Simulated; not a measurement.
# TiB2: stress in a strained cell, part 2 of 2

TiB2 is deformed so: equal xx and yy strain of +3 %. What stress and forces result, by LAPW, PAW and all-electron datasets made for the crystal?

DFT PBEsol; a database cell (COD). «Crystal datasets» are all-electron PAW datasets made for this crystal.

### 5 Datasets made for this crystal

Input file input.yaml:

```yaml
crystal:
  lattice:
    - [3.1200741476, 0.0, 0.0]
    - [-1.5600370738, 2.7020634736, 0.0]
    - [0.0, 0.0, 3.2284]
  atoms:
    - { symbol: Ti, position: [0.0, 0.0, 0.0] }
    - { symbol: B, position: [0.3333333333, 0.6666666667, 0.5] }
    - { symbol: B, position: [0.6666666667, 0.3333333333, 0.5] }
kpoints:
  mp_grid: { grid: [15, 15, 13] }
scf:
  occupations: { method: fermi_dirac, width: 0.08 }
hamiltonian:
  xc: pbesol
  pseudopotentials: { kind: all_electron, datasets: crystal }
output:
  forces: true
  stress: true
  eigenvalues: true
  efg: { contact_densities: true }
```

The run is started by

```sh
dft run input.yaml --threads 1 --pin off --max-ram 6144MiB --backend cpu --events-out ev --progress --plain --runs-dir out
```

Output:

```text
hamiltonian.pseudopotentials.datasets: crystal makes datasets for this crystal and solves the spheres of its atoms anew in each pass: cutoff 340.0 eV, the density's 1360.0 eV; for an error of 0.50 meV an atom under PBE, 1.5 meV for the cell; an energy difference from a run of another recipe may be off by several times the error for the cell, under r2SCAN by more, where some 0.1 meV an atom stays at smaller errors; B in spheres of 0.900 Å, 3 of its electrons in bands; Ti in spheres of 1.376 Å, 4 of its electrons in bands, 8 on its site; only band paths and densities of states list, in semicore columns, the levels of the semicore shells that are solved separately: 3s of Ti, 3p of Ti
Engine: dft
Pseudopotentials: kind: all_electron
Pseudopotential: Ti, paw, valence charge 12, recommended cutoff 340 eV (normal), Koelling and Harmon's equation, gaussian nucleus
Pseudopotential: B, paw, valence charge 3, recommended cutoff 340 eV (normal), Koelling and Harmon's equation, gaussian nucleus
Functional definition: PBEsol
  exchange = pbesol_x
  correlation = pbesol_c
Crystal: 3 atoms, lattice volume = 27.217 Å³
Basis set: ecut = 340 eV, 393 PW (Γ), exchange–correlation on 40×40×40 points (8 copies of the dense FFT grid, shifted against one another)
Bands: 9, of which v1, the nominal top of the filled ones, is band 5 counted from 1 (4 counted from 0)
Symmetry: 24 space group operations
Space group: P6/mmm (ITA 191), of the structure as read, at distance tolerance 3.0e-5 Å
k-points: 189 of 2925
Non-local potential: Ti, projectors of the file, l = 0: 1, l = 1: 1, l = 2: 2
Non-local potential: B, projectors of the file, l = 0: 1, l = 1: 1
PAW form: soft (Blöchl's): semilocal exchange-correlation on the pseudo side does not see the compensation charge
PAW one-centre angular grid: Ti, 590 points (default); XC on its mesh's 1951 points in the sphere
PAW one-centre angular grid: B, 110 points (default); XC on its mesh's 1941 points in the sphere
Initial density: superposition of atomic densities (neutral atoms: chi_scale 0, normalization atom)
Initial wavefunctions: pseudopotential atomic-orbital guess
Functional: x = pbesol(κ = 0.804, μ = 0.12345679012345678), c = pbesol(β = 0.046)
iter 1 solved again at ethr=5.11e-2 eV; its pass at ethr=1.00e-1 eV (dr2=5.11e0 eV) is discarded
SCF iter   1: F=—  HF=-24557.949932 eV  |F-HF|=—  |Δ(HF+E_count)|=         —  Δρ=1.16e-1  dr2=5.87e0  ethr=5.11e-2  ⟨swp⟩=2.0  Hψ=10684  notcnv=0
preconditioner: auto → none  [metal: Δε(μ)=0.062 eV  Ē_g=9.323 eV  σ=0.080 eV  W_gap=0.19  n_scr=2 (ndim 8)  ℏωp=22.5 eV  f_vac=0.000  D(μ)=0.44/eV (n_scr^D=0)  sad-step TF]
iter 2 solved again at ethr=5.07e-3 eV; its pass at ethr=5.11e-2 eV (dr2=5.07e-1 eV) is discarded
SCF iter   2: F=—  HF=-24556.815511 eV  |F-HF|=—  |Δ(HF+E_count)|=    1.13e0  Δρ=3.26e-2  dr2=4.39e-1  ethr=5.07e-3  ⟨swp⟩=2.8  Hψ=7724  notcnv=0  defer=4
eigensolver tolerance schedule: the retry pair's looser diagonalisation over-reported the residual by 0.15 of it (diagonalisation noise at 0.17 of the residual, at the tolerance the schedule requests for it); recorded, not acted on — ethr = c·dr2/N_el stays at c = 1.0e-1
SCF iter   3: F=—  HF=-24556.740011 eV  |F-HF|=—  |Δ(HF+E_count)|=   7.55e-2  Δρ=9.69e-3  dr2=2.25e-2  ethr=4.39e-3  ⟨swp⟩=3.5  Hψ=4314  notcnv=0  defer=12
SCF iter   4: F=—  HF=-24556.725909 eV  |F-HF|=—  |Δ(HF+E_count)|=   1.41e-2  Δρ=7.89e-3  dr2=2.90e-2  ethr=2.25e-4  ⟨swp⟩=3.9  Hψ=6249  notcnv=0
SCF iter   5: F=—  HF=-24556.719955 eV  |F-HF|=—  |Δ(HF+E_count)|=   5.95e-3  Δρ=5.90e-4  dr2=4.64e-5  ethr=2.25e-4  ⟨swp⟩=3.1  Hψ=3854  notcnv=0  defer=2
SCF iter   6: F=—  HF=-24556.720140 eV  |F-HF|=—  |Δ(HF+E_count)|=   1.85e-4  Δρ=7.97e-4  dr2=2.62e-4  ethr=4.64e-7  ⟨swp⟩=4.1  Hψ=5740  notcnv=0  defer=1
SCF iter   7: F=—  HF=-24556.720103 eV  |F-HF|=—  |Δ(HF+E_count)|=   3.70e-5  Δρ=2.95e-4  dr2=3.22e-5  ethr=4.64e-7  ⟨swp⟩=3.1  Hψ=3601  notcnv=0  defer=1
SCF iter   8: F=—  HF=-24556.720098 eV  |F-HF|=—  |Δ(HF+E_count)|=   4.83e-6  Δρ=2.86e-5  dr2=2.28e-7  ethr=3.22e-7  ⟨swp⟩=3.1  Hψ=3019  notcnv=0  defer=1
SCF iter   9: F=—  HF=-24556.720098 eV  |F-HF|=—  |Δ(HF+E_count)|=   1.95e-7  Δρ=1.57e-5  dr2=6.55e-8  ethr=2.28e-9  ⟨swp⟩=3.6  Hψ=3859  notcnv=0  defer=1
SCF iter  10: F=-24556.720107 eV  HF=-24556.720107 eV  |F-HF|=1.93e-8  |Δ(HF+E_count)|=   9.24e-6  Δρ=1.74e-5  dr2=1.91e-8  ethr=6.55e-10  ⟨swp⟩=3.3  Hψ=3716  notcnv=0  defer=1
SCF 1 converged in 10 iterations: F = -24556.720112 eV  dr2 = 1.91e-8
  Residual-converged pass: ⟨swp⟩=3.9  Hψ=3814  notcnv=0  max |occ|·‖R‖ = 6.4e-6 eV (tolerance 6.5e-6 eV)  dr2=2.08e-8  dr2_onsite=3.44e-8  max |Δocc| = 1.1e-8
SCF converged after 10 iterations
Free energy (F): -24556.720112 eV
Harris-Foulkes:  -24556.720112 eV  (|F-HF|=1.93e-8)
Internal energy: -24556.711325 eV  (E = F + TS)
E sigma→0 (E₀):  -24556.715718 eV
Entropy (-TS):   -0.008786 eV (-2.929 meV/atom)
Past the cutoff: the bands carry plane waves up to 1.75 times it, of which those up to 1.5 times it add -0.000241 eV an atom, each by itself; the spheres take 0.000098 eV an atom off the energy for waves past 1.75 times it
By the cutoff:   a pressure is off by up to 0.007 GPa (1.2 times the spheres' own share and the shells' term, over an atom's volume, and 0.004 GPa: a bound that held against runs at twice the plane waves)
Past the cutoffs: a stress includes 0.0022 GPa for waves and charges beyond them, in addition to the slope of what the spheres take
In the spheres:  the bands' charges fall short by 5.5e-7 e at most (sound up to 1e-3), those of shells solved beside the bands by 2.2e-6 e (sound up to 5e-4)
Fermi energy:    14.572170 eV
--- Per-component energies (eV) ---
  The terms above E_closure are by the made datasets' own strengths, without shells solved beside the bands.
--- Forces (eV/Å), atoms counted from 1 ---
  atom   1  Ti    -0.00000000     0.00000000     0.00000000
  atom   2  B     -0.00000000     0.00000000     0.00000000
  atom   3  B      0.00000000    -0.00000000     0.00000000
  max |Σ_I F_I| component: 3.70e-17 eV/Å
--- Stress (GPa, compression-positive) ---
      -22.775733       0.000000       0.000000
       -0.000000     -22.775733       0.000000
        0.000000       0.000000     -11.657520
  P = ⅓ Tr σ = -19.0697 GPa (-190.697 kbar)
  It holds what live shells' own plane waves past their cutoff add
--- PAW observables at the nuclei: V_zz in 10²¹ V/m², potentials from the cell's mean, atoms counted from 1 ---
  atom   1  Ti V_zz =    +1.604619   η = 0.0000   by run symmetry: allowed
            electrostatic potential = -2530.126232 V   contact ρ = 56682.845969 e/Å³
  atom   2  B  V_zz =    +0.220346   η = 0.0000   by run symmetry: allowed
            electrostatic potential = -329.285812 V   contact ρ = 481.393356 e/Å³
  atom   3  B  V_zz =    +0.220346   η = 0.0000   by run symmetry: allowed
            electrostatic potential = -329.285812 V   contact ρ = 481.393356 e/Å³
--- Band table (eV; the first three rows and the last of 189) ---
  k-point 0: bands = ["1.4642", "11.9219", "11.9219", "12.6307", "12.6471", "16.3408", "16.3408", "18.1639", "18.1639"]
  k-point 1: bands = ["1.5417", "11.6705", "11.9843", "11.9843", "13.5101", "16.1244", "16.1244", "18.0282", "18.0282"]
  k-point 2: bands = ["1.7678", "10.6374", "12.1700", "12.1700", "14.2850", "15.6478", "15.6478", "17.6450", "17.6450"]
  k-point 188: bands = ["6.2760", "6.2760", "9.1014", "11.4787", "11.4787", "16.9941", "18.4380", "18.4380", "18.8486"]
  guard bands above this table: 0 of the run's 9 bands, where the rule asks 2: the bands that hold charge and the lowest empty level above them stay in the table. A level can be missing at the table's top as with no guard band: raise scf.n_extra_bands
```

Wall time 13 s (1 thread of Intel Xeon Platinum 8488C (Sapphire Rapids), shared host); peak memory 0.6 GiB.

Result: pressure -19.07 GPa; no gap; Vzz Ti1 1.60 (η = 0.00), B2 0.22 (η = 0.00) (10²¹ V/m²).

### 6 Stress and forces compared

Stress (GPa, compression positive):

| method | xx | yy | zz | yz | xz | xy |
| --- | --- | --- | --- | --- | --- | --- |
| LAPW | -22.77 | -22.77 | -11.66 | 0.00 | 0.00 | 0.00 |
| PAW | -22.73 | -22.73 | -11.67 | 0.00 | 0.00 | 0.00 |
| crystal datasets | -22.78 | -22.78 | -11.66 | 0.00 | 0.00 | 0.00 |

| method | pressure (GPa) | Vzz Ti1 (10²¹ V/m²) | Vzz B2 (10²¹ V/m²) | SCF cycles, all passes |
| --- | --- | --- | --- | --- |
| LAPW | -19.07 | – | – | 7 |
| PAW | -19.04 | 1.53 | 0.19 | 6 |
| crystal datasets | -19.07 | 1.60 | 0.22 | 10 |

### 7 Outcome

The summary covers parts 1 to 2.

| quantity | value |
| --- | --- |
| pressure | LAPW -19.07, PAW -19.04, crystal datasets -19.07 GPa |
| largest shear or deviatoric stress (LAPW) | 7.41 GPa |

In words: The largest part of the stress beyond the pressure is 7.41 GPa in size, in the zz component; the atoms are carried along and not relaxed. No run of the undeformed cell stands beside it, so the pressure holds what the given cell had before the change. PAW: stress within 0.04 GPa of LAPW. Crystal datasets: stress within 0.01 GPa of LAPW.
